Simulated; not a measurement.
# AlGaN2: a two-dimensional strain map, part 3 of 3

Aim: for AlGaN2, strain the cell in the xy plane and along z independently.

DFT LDA, scalar-relativistic, plane waves, PAW. Earlier steps stand in the parts before.

**23. p = 0.050, q = 0.025**

input.yaml reads:

```yaml
crystal:
  lattice:
    - [3.3025467763, 0.0, 0.0]
    - [-1.6512733881, 2.8600894055, 0.0]
    - [0.0, 0.0, 5.2243160732]
  atoms:
    - { symbol: Al, position: [0.0, 0.0, 0.99926377] }
    - { symbol: Ga, position: [0.6666666667, 0.3333333333, 0.49717421] }
    - { symbol: "N", position: [0.6666666667, 0.3333333333, 0.11180364] }
    - { symbol: "N", position: [0.0, 0.0, 0.62815839] }
basis:
  ecutwfc: 420
kpoints:
  mp_grid: { grid: [12, 12, 6] }
hamiltonian:
  xc: lda
scf:
  occupations: { method: gaussian, width: 0.05 }
output:
  forces: true
  stress: true
  eigenvalues: true
  write_density: true
  write_potential: true
  elf: true
  volumetric_format: npy
```

On the command line:

```sh
$ dft run input.yaml --threads 1 --pin off --max-ram 2560MiB --backend cpu --events-out ev --progress --plain --runs-dir out
```

Standard output, cut to the lines that bear on the results:

```text
[...]
SCF converged after 7 iterations
Free energy (F): -4971.361722 eV
[...]
E sigma→0 (E₀):  -4971.361722 eV
Fermi energy:    7.676609 eV
[...]
--- Forces (eV/Å), atoms counted from 1 ---
  atom   1  Al     0.00000000     0.00000000     0.05952927
  atom   2  Ga     0.00000000    -0.00000000     0.17653211
  atom   3  N      0.00000000    -0.00000000     0.04179911
  atom   4  N      0.00000000     0.00000000    -0.27781905
[...]
--- Stress (GPa, compression-positive) ---
      -24.779771       0.000000      -0.000000
        0.000000     -24.779771       0.000000
       -0.000000       0.000000     -17.701217
  P = ⅓ Tr σ = -22.4203 GPa (-224.203 kbar)
--- Band table (eV; the first three rows and the last of 100) ---
  k-point 0: bands = ["-7.9587", "-7.2480", "-6.5923", "-6.5923", "-6.4178", "-6.4178", "-5.2383", "0.7287", "5.6611", "5.6611", "6.6373", "6.6518", "6.6518", "8.7005", "11.0757", "15.6204", "16.0852"]
[...]
```

It took 28 s on 1 thread of AMD EPYC (Zen 3), shared host; peak memory 0.4 GiB.

Density in a lattice plane of the grid's cell (edges 3.30 and 5.22 Å, at 0.000 of the third edge), which holds Al and N.

Ten even steps from '0' (0.06 e/Å³) to '9' (3.65 e/Å³):
```
0000000000000000
0000000000000000
0000000000000000
2110000000000011
4321000000000123
8752100000001257
9973100000001379
9973110000011379
7642100000001246
3221000000000122
1100000000000001
0000000000000000
0000000000000000
0000000000000000
0000000000000000
0000000000000000
0000000000000000
0000000010000000
0000000000000000
0000000000000000
```
Columns run along the first of these edges and rows up along the second, over one cell in 16 and 20 even steps from the bottom left corner. Atoms in the plane (fractional): Al at (1.00, 1.00), N at (1.00, 0.63).

ELF in the same plane.

Ten even steps from ' ' (0.01) to '@' (0.90):
```
        ::==============::      
::::......::::::::::::::......::
@@%%##++--....      ....--++##%%
@@@@@@##++::..      ..::++##@@@@
@@@@@@%%**==::      ::==**%%@@@@
####%%%%##++--......--++##%%%%##
..--##%%%%**--::..::--**%%%%##--
..--##%%%%**--::..::--**%%%%##--
**##%%%%##++::::::::::++##%%%%##
%%%%%%##**--::::::::::--**##%%%%
####**++--::::::::::::::--++**##
------::::..............::::----
................::..............
        ....::::::::::....      
    ....::::--======--::::....  
....::--==++++++****++++==--::..
    ::==****##########****==::  
    ..==##################==..  
      --**##%%######%%##**--    
      ..==**##########**++..    
```
Columns run along the first of these edges and rows up along the second, over one cell in 16 and 20 even steps from the bottom left corner. Atoms in the plane (fractional): Al at (1.00, 1.00), N at (1.00, 0.63).

Both are smooth fields of the valence electrons: close to the nuclei they are not physical.

Outside the cores ELF peaks at 0.91 on the N–Al line, 0.8 Å from N; 0.85 on the N–Ga line, 0.7 Å from N; 0.82 in the shell around N, 0.8 Å from N.

**24. At p = -0.025, q = -0.025**

Changes to input.yaml since step 23:

```diff
@@ -2,5 +2,5 @@
   lattice:
-    - [3.3025467763, 0.0, 0.0]
-    - [-1.6512733881, 2.8600894055, 0.0]
-    - [0.0, 0.0, 5.2243160732]
+    - [3.066650578, 0.0, 0.0]
+    - [-1.533325289, 2.6557973051, 0.0]
+    - [0.0, 0.0, 4.9694713867]
   atoms:
@@ -22,5 +22 @@
   eigenvalues: true
-  write_density: true
-  write_potential: true
-  elf: true
-  volumetric_format: npy
```

On the command line:

```sh
$ dft run input.yaml --threads 1 --pin off --max-ram 2560MiB --backend cpu --events-out ev --progress --plain --runs-dir out
```

Standard output, cut to the lines that bear on the results:

```text
[...]
SCF converged after 6 iterations
Free energy (F): -4971.847929 eV
[...]
E sigma→0 (E₀):  -4971.847929 eV
Fermi energy:    10.982430 eV
[...]
--- Forces (eV/Å), atoms counted from 1 ---
  atom   1  Al     0.00000000     0.00000000     0.08994070
  atom   2  Ga    -0.00000000    -0.00000000    -0.05301077
  atom   3  N      0.00000000     0.00000000     0.13150707
  atom   4  N     -0.00000000     0.00000000    -0.16859984
[...]
--- Stress (GPa, compression-positive) ---
       11.695558      -0.000000       0.000000
       -0.000000      11.695558      -0.000000
        0.000000      -0.000000      11.486116
  P = ⅓ Tr σ = 11.6257 GPa (116.257 kbar)
--- Band table (eV; the first three rows and the last of 100) ---
  k-point 0: bands = ["-6.8790", "-5.3902", "-4.1068", "-4.1068", "-3.7680", "-3.7680", "-2.8925", "2.1487", "8.0382", "8.0382", "9.1069", "9.2545", "9.2545", "12.7099", "15.2859", "19.3215", "20.1310"]
[...]
```

Wall time 16 s (1 thread of AMD EPYC (Zen 3), shared host); peak memory 0.38 GiB.

**25. At p = -0.025, q = 0.025**

Changes to input.yaml since step 24:

```diff
@@ -4,3 +4,3 @@
     - [-1.533325289, 2.6557973051, 0.0]
-    - [0.0, 0.0, 4.9694713867]
+    - [0.0, 0.0, 5.2243160732]
   atoms:
@@ -22 +22,5 @@
   eigenvalues: true
+  write_density: true
+  write_potential: true
+  elf: true
+  volumetric_format: npy
```

On the command line:

```sh
$ dft run input.yaml --threads 1 --pin off --max-ram 2560MiB --backend cpu --events-out ev --progress --plain --runs-dir out
```

Standard output:

```text
Warning: RAYON_NUM_THREADS=1 ignored (pool sized by the plan → 1); use --threads N
[... 8 set-up lines as earlier in the session ...]
Crystal: 4 atoms, lattice volume = 42.549 Å³
Basis set: ecut = 420 eV, 845 PW (Γ)
Bands: 17, of which v1, the nominal top of the filled ones, is band 13 counted from 1 (12 counted from 0)
[... 1 set-up line as earlier in the session ...]
Space group: P3m1 (ITA 156), of the structure as read, at distance tolerance 3.5e-5 Å
k-points: 100 of 864 (time reversal used)
[... 13 set-up lines as earlier in the session ...]
SCF iter   1: F=—  HF=-4971.850353 eV  |F-HF|=—  |Δ(HF+E_count)|=         —  Δρ=1.19e-2  dr2=6.31e-2  ethr=1.77e-3  ⟨swp⟩=5.2  Hψ=8515  notcnv=0
preconditioner: auto → none  [insulator: Δε(μ)=2.806 eV  Ē_g=15.702 eV  σ=0.050 eV  W_gap=1.00  n_scr=10 (ndim 8)  ℏωp=29.0 eV  f_vac=0.000  D(μ)=0.00/eV (n_scr^D=0)  ε∞_Penn≈4.4]
SCF iter   2: F=—  HF=-4971.832342 eV  |F-HF|=—  |Δ(HF+E_count)|=   1.80e-2  Δρ=3.11e-3  dr2=3.25e-3  ethr=2.43e-4  ⟨swp⟩=2.6  Hψ=3214  notcnv=0
SCF iter   3: F=—  HF=-4971.831216 eV  |F-HF|=—  |Δ(HF+E_count)|=   1.13e-3  Δρ=1.13e-3  dr2=2.32e-4  ethr=1.25e-5  ⟨swp⟩=2.3  Hψ=2483  notcnv=0
SCF iter   4: F=—  HF=-4971.831148 eV  |F-HF|=—  |Δ(HF+E_count)|=   6.84e-5  Δρ=2.05e-4  dr2=1.72e-5  ethr=8.91e-7  ⟨swp⟩=2.0  Hψ=2940  notcnv=0
SCF iter   5: F=—  HF=-4971.831132 eV  |F-HF|=—  |Δ(HF+E_count)|=   1.62e-5  Δρ=5.89e-5  dr2=6.70e-7  ethr=6.63e-8  ⟨swp⟩=2.0  Hψ=2996  notcnv=0
SCF iter   6: F=-4971.831132 eV  HF=-4971.831132 eV  |F-HF|=4.69e-8  |Δ(HF+E_count)|=   4.29e-8  Δρ=8.03e-6  dr2=4.55e-8  ethr=3.85e-10  ⟨swp⟩=9.1  Hψ=12987  notcnv=0
SCF 1 converged in 6 iterations: F = -4971.831132 eV  dr2 = 4.55e-8
SCF converged after 6 iterations
Free energy (F): -4971.831132 eV
Harris-Foulkes:  -4971.831132 eV  (|F-HF|=4.69e-8)
Internal energy: -4971.831132 eV  (E = F + TS)
E sigma→0 (E₀):  -4971.831132 eV
Fermi energy:    10.087131 eV
--- Per-component energies (eV) ---
  E_band       = 0.623513
  E_kinetic    = 407.847536
  E_local      = -2570.298841  (includes V_loc(G=0)·N_el)
  E_nonlocal   = 535.469803
  E_hartree    = 1167.903319
  E_xc         = -229.111289
  E_vxc        = -242.652401  (∫ρ·V_xc dr)
  E_paw        = -2597.131860  (= ΣΔE_a)
  E_vpaw       = -465.544603  (= ΣTr[D̂ρ^β])
  E_aug_tail   = 0.000036  (compensation charges beyond the density's cutoff)
  E_ewald      = -1688.454122
  E_core_change = 1.944285  (= ΣΔE_core)
  E_smearing   = -0.000000  (= −TS)
  E_closure    = -0.000000  (closes the sum)
  Σ components = -4971.831132   (vs F -4971.831132, Δ=0.00e0)
--- Forces (eV/Å), atoms counted from 1 ---
  atom   1  Al    -0.00000000    -0.00000000    -0.42840858
  atom   2  Ga     0.00000000     0.00000000    -0.45542296
  atom   3  N     -0.00000000     0.00000000     0.53852519
  atom   4  N      0.00000000    -0.00000000     0.34521488
  max |Σ_I F_I| component: 9.15e-5 eV/Å
--- Stress (GPa, compression-positive) ---
        7.694300      -0.000000      -0.000000
       -0.000000       7.694300      -0.000000
       -0.000000      -0.000000     -12.424106
  P = ⅓ Tr σ = 0.9882 GPa (9.882 kbar)
--- Band table (eV; the first three rows and the last of 100) ---
  k-point 0: bands = ["-7.2049", "-5.9073", "-4.7960", "-4.7960", "-4.4775", "-4.4775", "-3.7627", "1.6495", "7.6003", "7.6003", "8.2628", "8.6547", "8.6547", "11.5189", "14.6907", "17.9805", "19.5737"]
  k-point 1: bands = ["-7.1282", "-5.9417", "-4.7960", "-4.7960", "-4.4777", "-4.4777", "-3.9461", "2.0668", "7.5777", "7.6313", "7.6313", "8.6219", "8.6219", "12.0965", "14.7214", "17.8152", "19.2059"]
  k-point 2: bands = ["-6.9366", "-6.0480", "-4.7961", "-4.7961", "-4.4781", "-4.4781", "-4.2789", "3.1022", "6.2275", "7.6996", "7.6996", "8.5473", "8.5473", "13.1081", "14.7100", "17.4784", "18.4219"]
  k-point 99: bands = ["-6.1418", "-5.0151", "-4.6886", "-4.5653", "-4.5116", "-3.7439", "-2.4901", "2.3688", "3.5794", "4.1702", "4.4142", "7.0764", "7.2382", "14.7105", "15.2277", "15.6478", "15.9911"]
```

It took 22 s on 1 thread of AMD EPYC (Zen 3), shared host; peak memory 0.39 GiB.

Density in a lattice plane of the grid's cell (edges 3.07 and 5.22 Å, at 0.000 of the third edge), which holds Al and N.

Values in e/Å³, 12 rows by 8 columns:
```
0.11 0.12 0.17 0.16 0.15 0.16 0.17 0.12
0.50 0.39 0.20 0.10 0.08 0.10 0.20 0.39
1.67 1.07 0.40 0.15 0.09 0.15 0.40 1.07
3.75 2.72 0.80 0.27 0.17 0.27 0.80 2.72
3.40 2.62 0.88 0.39 0.33 0.39 0.88 2.62
1.26 0.92 0.50 0.40 0.44 0.42 0.49 0.92
0.26 0.24 0.21 0.25 0.30 0.26 0.21 0.24
0.08 0.09 0.11 0.15 0.17 0.15 0.11 0.09
0.08 0.10 0.14 0.20 0.24 0.20 0.14 0.10
0.12 0.16 0.26 0.38 0.45 0.38 0.26 0.16
0.08 0.13 0.34 0.49 0.56 0.49 0.34 0.13
0.06 0.08 0.24 0.34 0.36 0.34 0.24 0.08
```
Columns run along the first of these edges and rows up along the second, over one cell in 8 and 12 even steps from the bottom left corner. Atoms in the plane (fractional): Al at (1.00, 1.00), N at (1.00, 0.63).

ELF in the same plane.

Ten even steps from '0' (0.01) to '9' (0.89):
```
00013555553100
11111222221111
88642100012468
99874100014789
99986310136899
67887411147887
13787421247873
13787421247873
67886322236887
88874222224788
66643222223466
33221122211223
11111112111111
00001223221000
00113445443110
01235666665321
00256777776520
00157888887510
00047888887400
00026777776200
```
Columns run along the first of these edges and rows up along the second, over one cell in 14 and 20 even steps from the bottom left corner. Atoms in the plane (fractional): Al at (1.00, 1.00), N at (1.00, 0.63).

Both are smooth fields of the valence electrons: close to the nuclei they are not physical.

Outside the cores ELF peaks at 0.90 on the N–Al line, 0.8 Å from N; 0.84 on the N–Ga line, 0.7 Å from N; 0.80 in the shell around N, 0.6 Å from N.

**26. p = 0.025, q = -0.025**

Changes to input.yaml since step 25:

```diff
@@ -2,5 +2,5 @@
   lattice:
-    - [3.066650578, 0.0, 0.0]
-    - [-1.533325289, 2.6557973051, 0.0]
-    - [0.0, 0.0, 5.2243160732]
+    - [3.2239147102, 0.0, 0.0]
+    - [-1.6119573551, 2.7919920387, 0.0]
+    - [0.0, 0.0, 4.9694713867]
   atoms:
@@ -22,5 +22 @@
   eigenvalues: true
-  write_density: true
-  write_potential: true
-  elf: true
-  volumetric_format: npy
```

On the command line:

```sh
$ dft run input.yaml --threads 1 --pin off --max-ram 2560MiB --backend cpu --events-out ev --progress --plain --runs-dir out
```

Standard output, cut to the lines that bear on the results:

```text
[...]
SCF converged after 6 iterations
Free energy (F): -4971.767257 eV
[...]
E sigma→0 (E₀):  -4971.767257 eV
Fermi energy:    9.246020 eV
[...]
--- Forces (eV/Å), atoms counted from 1 ---
  atom   1  Al     0.00000000     0.00000000     0.57852167
  atom   2  Ga     0.00000000    -0.00000000     0.53889034
  atom   3  N     -0.00000000    -0.00000000    -0.33473044
  atom   4  N     -0.00000000     0.00000000    -0.78285247
[...]
--- Stress (GPa, compression-positive) ---
      -15.067419       0.000000      -0.000000
       -0.000000     -15.067419      -0.000000
       -0.000000      -0.000000       3.874828
  P = ⅓ Tr σ = -8.7533 GPa (-87.533 kbar)
--- Band table (eV; the first three rows and the last of 100) ---
  k-point 0: bands = ["-7.4460", "-6.3290", "-5.3739", "-5.3739", "-5.1487", "-5.1487", "-3.9751", "1.4888", "6.6436", "6.6436", "7.8209", "7.8209", "7.8808", "10.6112", "12.7407", "17.6121", "17.6891"]
[...]
```

Run time: 17 s. Hardware: 1 thread of AMD EPYC (Zen 3), shared host; peak memory 0.39 GiB.

**27. At p = 0.025, q = 0.025**

Changes to input.yaml since step 26:

```diff
@@ -4,3 +4,3 @@
     - [-1.6119573551, 2.7919920387, 0.0]
-    - [0.0, 0.0, 4.9694713867]
+    - [0.0, 0.0, 5.2243160732]
   atoms:
```

On the command line:

```sh
$ dft run input.yaml --threads 1 --pin off --max-ram 2560MiB --backend cpu --events-out ev --progress --plain --runs-dir out
```

Standard output, cut to the lines that bear on the results:

```text
[...]
SCF converged after 7 iterations
Free energy (F): -4971.667170 eV
[...]
E sigma→0 (E₀):  -4971.667170 eV
Fermi energy:    8.434778 eV
[...]
--- Forces (eV/Å), atoms counted from 1 ---
  atom   1  Al     0.00000000     0.00000000    -0.02664163
  atom   2  Ga     0.00000000    -0.00000000     0.06224702
  atom   3  N      0.00000000    -0.00000000     0.13026342
  atom   4  N     -0.00000000     0.00000000    -0.16582441
[...]
--- Stress (GPa, compression-positive) ---
      -16.937766       0.000000      -0.000000
        0.000000     -16.937766      -0.000000
       -0.000000      -0.000000     -16.416337
  P = ⅓ Tr σ = -16.7640 GPa (-167.640 kbar)
--- Band table (eV; the first three rows and the last of 100) ---
  k-point 0: bands = ["-7.7173", "-6.7984", "-6.0165", "-6.0165", "-5.8035", "-5.8035", "-4.7907", "1.0167", "6.2587", "6.2587", "7.1601", "7.2579", "7.2579", "9.6109", "12.1883", "16.3552", "17.1577"]
[...]
```

It took 20 s on 1 thread of AMD EPYC (Zen 3), shared host; peak memory 0.39 GiB.

**28. Results of the scan**

Energy above the undisturbed cell in meV/atom; points alike by symmetry are filled in, and a dash was not computed:

| p \ q | -0.050 | -0.025 | 0.000 | 0.025 | 0.050 |
| --- | --- | --- | --- | --- | --- |
| -0.050 | 120.0 | 81.5 | 67.4 | 73.2 | 95.2 |
| -0.025 | 45.2 | 13.9 | 6.3 | 18.1 | 45.5 |
| 0.000 | 26.6 | 1.8 | 0.0 | 17.0 | 49.0 |
| 0.025 | 53.0 | 34.1 | 37.5 | 59.1 | 95.2 |
| 0.050 | 114.9 | 101.5 | 109.7 | 135.4 | 175.2 |

Pressure in GPa:

```csv
p \ q,-0.050,-0.025,0.000,0.025,0.050
-0.050,34.6,26.6,19.8,14.2,9.5
-0.025,18.7,11.6,5.8,1.0,-3.0
0.000,6.3,0.1,-5.0,-9.1,-12.5
0.025,-3.3,-8.8,-13.2,-16.8,-19.6
0.050,-10.5,-15.4,-19.3,-22.4,-24.9
```

Gap on the mesh in eV:

```
 p \ q  -0.050  -0.025  0.000  0.025  0.050
-0.050    4.04    3.73   3.39   3.03   2.65
-0.025    3.72    3.46   3.17   2.86   2.54
 0.000    3.29    3.14   2.89   2.63   2.35
 0.025    2.86    2.73   2.58   2.35   2.12
 0.050    2.47    2.33   2.20   2.05   1.84
```

**29. Results**

What follows sums up all 3 parts.

| quantity | value |
| --- | --- |
| highest point | 175.2 meV/atom at (p, q) = (0.050, 0.050) |
| lowest point away from the origin | 1.8 meV/atom at (0.000, -0.025) |

**Reading.** The undisturbed cell is the lowest computed point. At |p| = |q| = 0.050, points where p and q have the same sign cost 147.6 meV/atom on average, those of opposite sign 105.0: stretching in the plane is cheaper with a contraction along z. The gap on the mesh runs from 1.84 to 4.04 eV over the map.
